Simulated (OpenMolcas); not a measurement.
# Rh⁴⁺ among point charges: CASSCF and CASPT2 levels and susceptibility

How does a field of 6 point charges split the states of Rh⁴⁺, and what χT follows?

Program: OpenMolcas 26.06. Level of theory: state-averaged CASSCF and CASPT2, spin-orbit coupling by RASSI with atomic mean-field integrals. These are calculated values, not measurements, unless marked.

## Step 1: The atom as given

* Species: Rh⁴⁺ (rhodium, Z = 45, 41 electrons)
* Basis: ANO-RCC-VDZP [6s5p3d1f], 43 functions
* Scalar Hamiltonian: DKH2, point nucleus
* Inactive shells: 1s 2s 2p 3s 3p 3d 4s 4p
* Active space: 5 electrons in 5 orbitals (4d)
* Some configurations of this space: 4d5
* Orbitals: optimised for each spin and parity, averaged over all roots

Outer shells as boxes (Hund's rule):

4d5
```
4d [↑ ][↑ ][↑ ][↑ ][↑ ]
```

The ion sits among 6 point charges of -1 e arranged as a trigonal prism (D3h), 1.8 Å from the ion, with a polar angle of 58.4° against the regular 49.1°.

The work runs as a chain of OpenMolcas steps in one folder; each step below is one input file. Labels, J, g values, rates, χT and fits are worked out afterwards by a script from the matrices that RASSI stores.

## Step 2: Basis and integrals

a.inp reads:

```
&GATEWAY
Coord
1

Rh 0.0 0.0 0.0
Basis=ANO-RCC-VDZP
Group=NoSym
NoMove
AngMom=0.0 0.0 0.0
AMFI
XField
6 Angstrom 0
1.533586 0.000000 0.942399 -1.000000
-0.766793 1.328124 0.942399 -1.000000
-0.766793 -1.328124 0.942399 -1.000000
1.533586 0.000000 -0.942399 -1.000000
-0.766793 1.328124 -0.942399 -1.000000
-0.766793 -1.328124 -0.942399 -1.000000
&SEWARD
```

Launch:

```console
OMP_NUM_THREADS=1 MOLCAS_MEM=1689 MOLCAS_PROJECT=a pymolcas a.inp > a.log
```

The program printed:

```text
Basis set label: RH.ANO-RCC...6S5P3D1F.

      Electronic valence basis set:
      ------------------
      Associated Effective Charge  45.000000 au
      Associated Actual Charge     45.000000 au
      Nuclear Model: Point charge

      Shell  nPrim  nBasis  Cartesian Spherical Contaminant
         s      21       6        X
         p      18       5        X
         d      13       3                 X
         f       6       1                 X
                  Relativistic Douglas-Kroll-Hess integrals:
                    - DKH order of Hamiltonian: 2
                    - DKH order of Properties : 0
                  Atomic mean-field integrals
```

## Step 3: Reference wave functions, sextets, 1 root

a.inp reads:

```
&RASSCF
FileOrb=start.orb
Symmetry=1
Spin=6
nActEl=5 0 0
Inactive=18
Ras2=5
CIRoot=1 1 1
SDav=1
CIMx=300
Iter=120 100
PrWF=0.3
OrbListing=Nothing
MaxOrb=0
>>> COPY $Project.JobIph JOB001
```

Launch:

```console
OMP_NUM_THREADS=1 MOLCAS_MEM=1689 MOLCAS_PROJECT=a pymolcas a.inp > a.log
```

start.orb holds the contracted functions of the basis, ordered by shell, or the orbitals of the step before.

The program printed:

```text
Wave function specifications:
      -----------------------------

      Number of closed shell electrons          36
      Number of electrons in active shells       5
      Max number of holes in RAS1 space          0
      Max nr of electrons in RAS3 space          0
      Number of inactive orbitals               18
      Number of active orbitals                  5
      Number of secondary orbitals              20
      Spin quantum number                      2.5
      State symmetry                             1
Orbital specifications:
      -----------------------

      Symmetry species                           1
                                                 a
      Frozen orbitals                            0
      Inactive orbitals                         18
      Active orbitals                            5
      RAS1 orbitals                              0
      RAS2 orbitals                              5
      RAS3 orbitals                              0
      Secondary orbitals                        20
      Deleted orbitals                           0
      Number of basis functions                 43
      Number of CSFs                             1
      Number of root(s) required                 1
      Iter CI   SX   CI       RASSCF       Energy    max ROT     max BLB   max BLB  Level Ln srch  Step   QN
          iter iter root      energy       change     param      element    value   shift minimum  type update
 Nr of preliminary CI iterations:   1
      Total energies have been shifted. Add                -4000.00 au
        1   1    7    1  -783.51572686    0.00E+00   2.11E-01*  22  35 1  4.30E-01*  0.00   0.00    SX    NO
        2   1    7    1  -784.01153599   -4.96E-01*  1.90E-02   18  31 1  1.69E-01*  0.00   0.00    SX    NO
        3   1    6    1  -784.02448356   -1.29E-02*  1.20E-02   22  35 1  1.66E-02*  0.00   0.00    SX    NO
        4   1    6    1  -784.02527045   -7.87E-04*  4.12E-03   18  31 1  1.14E-02*  0.00   0.00    SX    NO
        5   1    6    1  -784.02538175   -1.11E-04*  1.26E-03   16  29 1 -3.93E-03*  0.00   0.71    QN   YES
        6   1    5    1  -784.02540310   -2.14E-05*  2.18E-05   17  19 1 -3.65E-05   0.00   1.01    QN   YES
        7   1    3    1  -784.02540310   -7.15E-09  -5.57E-06   17  19 1 -1.05E-05   0.00   1.13    QN   YES
      Convergence after  7 iterations
        8   1    3    1  -784.02540310   -2.39E-10  -5.57E-06   21  25 1 -1.55E-06   0.00   1.13    QN   YES
      Natural orbitals and occupation numbers for root  1
      sym 1:   1.000000   1.000000   1.000000   1.000000   1.000000
::    RASSCF root number  1 Total energy:  -4784.02540310
```

## Step 4: Reference wave functions, quartets, 24 roots

a.inp reads:

```
&RASSCF
FileOrb=start.orb
Symmetry=1
Spin=4
nActEl=5 0 0
Inactive=18
Ras2=5
CIRoot=24 24 1
SDav=24
CIMx=300
Iter=120 100
PrWF=0.3
OrbListing=Nothing
MaxOrb=0
>>> COPY $Project.JobIph JOB002
```

The program printed (excerpt; [...] marks lines left out):

```text
[...]
      Number of active orbitals                  5
[...]
      Spin quantum number                      1.5
[...]
      Active orbitals                            5
[...]
      Number of CSFs                            24
      Number of root(s) required                24
[...]
      Convergence after  7 iterations
[...]
      Natural orbitals and occupation numbers for root  1
      sym 1:   1.044292   0.285739   1.715764   0.955708   0.998497
      Natural orbitals and occupation numbers for root  2
      sym 1:   1.715764   0.285739   1.044292   0.955708   0.998497
      Natural orbitals and occupation numbers for root  3
      sym 1:   0.761736   1.000000   1.238311   1.000000   0.999953
::    RASSCF root number  1 Total energy:  -4783.89508582
::    RASSCF root number  2 Total energy:  -4783.89508582
::    RASSCF root number  3 Total energy:  -4783.88994383
[...]
::    RASSCF root number 21 Total energy:  -4783.79481552
::    RASSCF root number 22 Total energy:  -4783.79481552
::    RASSCF root number 23 Total energy:  -4783.79157943
::    RASSCF root number 24 Total energy:  -4783.79157942
```

## Step 5: CASSCF: doublets, 75 roots

a.inp reads:

```
&RASSCF
FileOrb=start.orb
Symmetry=1
Spin=2
nActEl=5 0 0
Inactive=18
Ras2=5
CIRoot=75 75 1
SDav=75
CIMx=300
Iter=120 100
PrWF=0.3
OrbListing=Nothing
MaxOrb=0
>>> COPY $Project.JobIph JOB003
```

Launch:

```console
OMP_NUM_THREADS=1 MOLCAS_MEM=1689 MOLCAS_PROJECT=a pymolcas a.inp > a.log
```

The program printed (excerpt; [...] marks lines left out):

```text
[...]
      Number of active orbitals                  5
[...]
      Spin quantum number                      0.5
[...]
      Active orbitals                            5
[...]
      Number of CSFs                            75
      Number of root(s) required                75
[...]
      Convergence after  7 iterations
[...]
      Natural orbitals and occupation numbers for root  1
      sym 1:   0.680218   1.639579   0.999951   0.680204   1.000048
      Natural orbitals and occupation numbers for root  2
      sym 1:   0.680204   1.639579   1.000048   0.680218   0.999951
      Natural orbitals and occupation numbers for root  3
      sym 1:   0.652712   1.510434   0.960039   0.655615   1.221200
::    RASSCF root number  1 Total energy:  -4783.83485184
::    RASSCF root number  2 Total energy:  -4783.83485184
::    RASSCF root number  3 Total energy:  -4783.83274384
[...]
::    RASSCF root number 27 Total energy:  -4783.79164179
::    RASSCF root number 28 Total energy:  -4783.78654148
::    RASSCF root number 29 Total energy:  -4783.78571623
::    RASSCF root number 30 Total energy:  -4783.78566583
```

## Step 6: RASSI: spin-orbit coupling between the states

a.inp reads:

```
&RASSI
NrOfJobIphs=3 1 24 75
1
1 2 3 4 5 6 7 8 9 10 11 12 13 14 15 16 17 18 19 20 21 22 23 24
1 2 3 4 5 6 7 8 9 10 11 12 13 14 15 16 17 18 19 20 21 22 23 24 25 26 27
28 29 30 31 32 33 34 35 36 37 38 39 40 41 42 43 44 45 46 47 48 49 50 51
52 53 54 55 56 57 58 59 60 61 62 63 64 65 66 67 68 69 70 71 72 73 74 75
IphNames
JOB001
JOB002
JOB003
EJob
SpinOrbit
DIPRint=1.0
SOCoupling=1000.0
Subsets=2
Property=9
'ANGMOM' 1 'ANGMOM' 2 'ANGMOM' 3 'MLTPL  1' 1 'MLTPL  1' 2 'MLTPL  1' 3
'AMFI' 1 'AMFI' 2 'AMFI' 3
SOProperty=3
'ANGMOM' 1 'ANGMOM' 2 'ANGMOM' 3
```

The program printed:

```text
SPIN-FREE ENERGIES:
  (Shifted by EMIN (a.u.) =      -4784.0254031042)

 SF State       Relative EMIN(au)   Rel lowest level(eV)    D:o, cm**(-1)      L_eff

     1             0.0000000000        0.0000000000              0.0000         0.0
     2             0.1303172834        3.5461139339          28601.3377         3.6
     3             0.1303172861        3.5461140075          28601.3383         3.6
     4             0.1354592790        3.6860347613          29729.8753         4.0
     5             0.1354592808        3.6860348113          29729.8757         4.0
     6             0.1374349466        3.7397954160          30163.4842         4.0
     7             0.1376906699        3.7467540018          30219.6090         4.0
     8             0.1376906699        3.7467540018          30219.6090         4.0
     9             0.1379335939        3.7533642995          30272.9247         4.0
    10             0.1380187805        3.7556823450          30291.6210         4.0
    11             0.1610623271        4.3827291927          35349.0949         1.0
    12             0.1616607576        4.3990133156          35480.4352         2.0
    13             0.1616607624        4.3990134459          35480.4362         2.0
    14             0.1658460381        4.5129006004          36398.9981         2.1
    15             0.1658460402        4.5129006570          36398.9985         2.1
    16             0.1688733937        4.5952791426          37063.4258         2.0
    17             0.1745095459        4.7486466564          38300.4183         1.8
    18             0.1745095473        4.7486466941          38300.4186         1.8
    26             0.1905512597        5.1851639269          41821.1675         5.9
    27             0.1905512597        5.1851639269          41821.1675         5.9
    28             0.1926592647        5.2425256650          42283.8211         5.8
    29             0.1926592667        5.2425257212          42283.8215         5.8
    30             0.1938647230        5.2753278575          42548.3886         5.8
    31             0.1939650593        5.2780581466          42570.4099         5.8
    32             0.1948770242        5.3028739753          42770.5630         5.9
    33             0.1948770265        5.3028740381          42770.5635         5.9
    34             0.1960748436        5.3354683034          43033.4540         6.0
    35             0.1960748436        5.3354683034          43033.4540         6.0
    36             0.1968652112        5.3569753007          43206.9197         6.0
    37             0.1977574267        5.3812537201          43402.7383         6.0
    38             0.1977574836        5.3812552690          43402.7508         6.0
    39             0.2123435440        5.7781621936          46604.0210         2.7
    40             0.2123435458        5.7781622410          46604.0214         2.7
    41             0.2196827414        5.9778719267          48214.7887         2.8
    42             0.2196827430        5.9778719701          48214.7890         2.8
    43             0.2242676876        6.1026346698          49221.0681         2.0
    44             0.2262009983        6.1552427331          49645.3807         3.1
    45             0.2272552250        6.1839297048          49876.7567         3.5
    46             0.2273657260        6.1869365906          49901.0089         3.5
    47             0.2291019543        6.2341817687          50282.0670         3.4
Eigenvalues of complex Hamiltonian:
   -----------------------------------
  (Shifted by EMIN (a.u.) =      -4784.0254031042)

 SO State       Relative EMIN(au)   Rel lowest level(eV)    D:o, cm**(-1)     J-value

     1            -0.0017028484        0.0000000000              0.0000         2.5
     2            -0.0017028484        0.0000000000              0.0000         2.5
     3            -0.0017013576        0.0000405660              0.3272         2.1
     4            -0.0017013576        0.0000405660              0.3272         2.1
     5            -0.0016992595        0.0000976601              0.7877         1.2
     6            -0.0016992595        0.0000976601              0.7877         1.2
     7             0.1259301670        3.4730712811          28012.2090         3.1
     8             0.1259301670        3.4730712811          28012.2090         3.1
     9             0.1273734007        3.5123436706          28328.9622         3.6
    10             0.1273734007        3.5123436706          28328.9622         3.6
    11             0.1281484060        3.5334326383          28499.0562         3.5
    12             0.1281484060        3.5334326383          28499.0562         3.5
    13             0.1297144349        3.5760464554          28842.7598         3.6
    14             0.1297144349        3.5760464554          28842.7598         3.6
    15             0.1318495514        3.6341459353          29311.3637         4.2
    16             0.1318495514        3.6341459353          29311.3637         4.2
    17             0.1328980648        3.6626774372          29541.4858         4.2
    18             0.1328980648        3.6626774372          29541.4858         4.2
    19             0.1340798423        3.6948352423          29800.8560         4.2
    20             0.1340798423        3.6948352423          29800.8560         4.2
    21             0.1345155989        3.7066927826          29896.4935         1.9
    22             0.1345155989        3.7066927826          29896.4935         1.9
    23             0.1350613385        3.7215431140          30016.2695         4.3
    24             0.1350613385        3.7215431140          30016.2695         4.3
    25             0.1351111284        3.7228979670          30027.1971         3.0
    26             0.1351111284        3.7228979670          30027.1971         3.0
    27             0.1354743839        3.7327826534          30106.9225         4.6
    28             0.1354743839        3.7327826534          30106.9225         4.6
    29             0.1359909024        3.7468378366          30220.2852         1.9
    30             0.1359909024        3.7468378366          30220.2852         1.9
    31             0.1360059428        3.7472471060          30223.5862         4.2
    32             0.1360059428        3.7472471060          30223.5862         4.2
    33             0.1361107185        3.7500981990          30246.5818         1.9
    34             0.1361107185        3.7500981990          30246.5818         1.9
    35             0.1361294679        3.7506083966          30250.6968         3.2
    36             0.1361294679        3.7506083966          30250.6968         3.2
    37             0.1363627116        3.7569552802          30301.8879         3.1
    38             0.1363627116        3.7569552802          30301.8879         3.1
    39             0.1370792008        3.7764519438          30459.1391         2.1
    40             0.1370792008        3.7764519438          30459.1391         2.1
    41             0.1371370991        3.7780274376          30471.8463         2.9
Weights of the five most important spin-orbit-free states for each spin-orbit state.

 SO State  Total energy (au)           Spin-free states, spin, and weights
 -------------------------------------------------------------------------------------------------------
    1        -0.001703       1 2.5  0.9892   11 1.5  0.0063   12 1.5  0.0012   13 1.5  0.0012    3 1.5  0.0005
    2        -0.001703       1 2.5  0.9892   11 1.5  0.0063   12 1.5  0.0012   13 1.5  0.0012    3 1.5  0.0005
    3        -0.001701       1 2.5  0.9893   11 1.5  0.0042   13 1.5  0.0016   12 1.5  0.0016   17 1.5  0.0008
    4        -0.001701       1 2.5  0.9893   11 1.5  0.0042   13 1.5  0.0016   12 1.5  0.0016   17 1.5  0.0008
    5        -0.001699       1 2.5  0.9893   13 1.5  0.0024   12 1.5  0.0024   17 1.5  0.0017   18 1.5  0.0017
    6        -0.001699       1 2.5  0.9893   12 1.5  0.0024   13 1.5  0.0024   17 1.5  0.0017   18 1.5  0.0017
    7         0.125930       2 1.5  0.4241    3 1.5  0.4241    4 1.5  0.0325    5 1.5  0.0325    6 1.5  0.0174
    8         0.125930       2 1.5  0.4241    3 1.5  0.4241    4 1.5  0.0325    5 1.5  0.0325    6 1.5  0.0174
    9         0.127373       2 1.5  0.4778    3 1.5  0.4778    4 1.5  0.0087    5 1.5  0.0087   44 0.5  0.0038
   10         0.127373       2 1.5  0.4778    3 1.5  0.4778    4 1.5  0.0087    5 1.5  0.0087   44 0.5  0.0038
   11         0.128148       3 1.5  0.4657    2 1.5  0.4657   14 1.5  0.0103   15 1.5  0.0103    4 1.5  0.0075
   12         0.128148       3 1.5  0.4657    2 1.5  0.4657   14 1.5  0.0103   15 1.5  0.0103    4 1.5  0.0075
```

Time for these steps: 26 s (1 thread of Intel Xeon Platinum 8488C (Sapphire Rapids), shared host).

Spin-free states, with their symmetry labels:

```tsv
state	degeneracy	E (cm-1)	free-ion L (%)
6A1	1	0	S (100)
4E	2	28601	G (82)
4E	2	29730	G (96)
4A1	1	30163	G (100)
4E	2	30220	G (100)
4A2	1	30273	G (100)
4A1	1	30292	G (100)
4A2	1	35349	P (100)
4E	2	35480	P (50)
4E	2	36399	D (93)
4A1	1	37063	D (100)
4E	2	38300	D (63)
2E	2	41821	I (88)
2E	2	42284	I (89)
2A1	1	42548	I (91)
2A2	1	42570	I (92)
2E	2	42771	I (94)
2E	2	43033	I (98)
2A1	1	43207	I (99)
doublet	2	43403	I (100)
2E	2	46604	D (58)
2E	2	48215	D (82)
2A1	1	49221	D (100)
2A2	1	49645	F (96)
```

With spin-orbit coupling:

```json
{"E (cm-1)": "0.0", "Degeneracy": "2", "Label": "E1/2", "2S+1": "6", "g": "2.00 5.99 5.99"}
{"E (cm-1)": "0.3", "Degeneracy": "2", "Label": "E3/2", "2S+1": "6", "g": "0.00 0.00 5.99"}
{"E (cm-1)": "0.8", "Degeneracy": "2", "Label": "E1/2", "2S+1": "6", "g": "0.00 0.00 9.99"}
{"E (cm-1)": "28012", "Degeneracy": "2", "Label": "E1/2", "2S+1": "4", "g": "0.37 0.41 0.41"}
{"E (cm-1)": "28329", "Degeneracy": "2", "Label": "E1/2", "2S+1": "4", "g": "1.11 1.11 3.44"}
{"E (cm-1)": "28499", "Degeneracy": "2", "Label": "E3/2", "2S+1": "4", "g": "0.00 0.00 3.94"}
{"E (cm-1)": "28843", "Degeneracy": "2", "Label": "E1/2", "2S+1": "4", "g": "0.00 0.00 7.86"}
{"E (cm-1)": "29311", "Degeneracy": "2", "Label": "E1/2", "2S+1": "4", "g": "0.15 0.15 1.75"}
{"E (cm-1)": "29541", "Degeneracy": "2", "Label": "E3/2", "2S+1": "4", "g": "0.00 0.00 2.12"}
{"E (cm-1)": "29801", "Degeneracy": "2", "Label": "E1/2", "2S+1": "4", "g": "0.29 0.29 5.49"}
{"E (cm-1)": "29896", "Degeneracy": "2", "Label": "E1/2", "2S+1": "4", "g": "0.03 0.03 2.68"}
{"E (cm-1)": "30016", "Degeneracy": "2", "Label": "E1/2", "2S+1": "4", "g": "0.16 0.16 9.12"}
{"E (cm-1)": "30027", "Degeneracy": "2", "Label": "E3/2", "2S+1": "4", "g": "0.00 0.00 0.10"}
{"E (cm-1)": "30107", "Degeneracy": "2", "Label": "E1/2", "2S+1": "4", "g": "1.96 4.66 4.66"}
{"E (cm-1)": "30220", "Degeneracy": "2", "Label": "E1/2", "2S+1": "4", "g": "0.31 0.31 6.29"}
{"E (cm-1)": "30224", "Degeneracy": "2", "Label": "E3/2", "2S+1": "4", "g": "0.00 0.00 5.84"}
{"E (cm-1)": "30247", "Degeneracy": "2", "Label": "E1/2", "2S+1": "4", "g": "0.00 0.00 13.95"}
{"E (cm-1)": "30251", "Degeneracy": "2", "Label": "E3/2", "2S+1": "4", "g": "0.00 0.00 10.58"}
{"E (cm-1)": "30302", "Degeneracy": "2", "Label": "E1/2", "2S+1": "4", "g": "0.43 0.43 3.90"}
{"E (cm-1)": "30459", "Degeneracy": "2", "Label": "E3/2", "2S+1": "4", "g": "0.00 0.00 11.33"}
{"E (cm-1)": "30472", "Degeneracy": "2", "Label": "E1/2", "2S+1": "4", "g": "0.22 0.22 8.48"}
{"E (cm-1)": "33096", "Degeneracy": "2", "Label": "E1/2", "2S+1": "4", "g": "2.35 3.85 3.85"}
{"E (cm-1)": "33405", "Degeneracy": "2", "Label": "E3/2", "2S+1": "4", "g": "0.00 0.00 5.04"}
{"E (cm-1)": "33974", "Degeneracy": "2", "Label": "E1/2", "2S+1": "4", "g": "1.28 2.72 2.72"}
```

The table of states holds 24 of 66 computed; the rest, higher up, is left out. Labels of spin-orbit levels are those of the rotation subgroup (D3 for D3h). Principal g values are given for doublets only; a zero marks a field direction without first-order Zeeman splitting.

Powder χT (cm³ K/mol): 4.35 at 2 K, 4.37 at 5 K, 4.37 at 10 K, 4.37 at 20 K, 4.37 at 50 K, 4.37 at 100 K, 4.37 at 150 K, 4.37 at 200 K, 4.37 at 250 K, 4.37 at 300 K.

Orbitals of the lowest block (energies include the constant potential of the surroundings):

```tsv
shell	space	energy (hartree)	mean occupation	⟨r²⟩ (bohr²)
1s	inactive	-857.6411	2.000	0.00140
2s	inactive	-127.5443	2.000	0.0236
2p	inactive	-114.1517	6.000	0.0187
3s	inactive	-24.2616	2.000	0.173
3p	inactive	-19.7312	6.000	0.175
3d	inactive	-12.4651	10.000	0.163
4s	inactive	-3.8708	2.000	1.08
4p	inactive	-2.4595	6.000	1.28
4d	RAS2		5.000	2.00
```

[end of part 1 of 2]
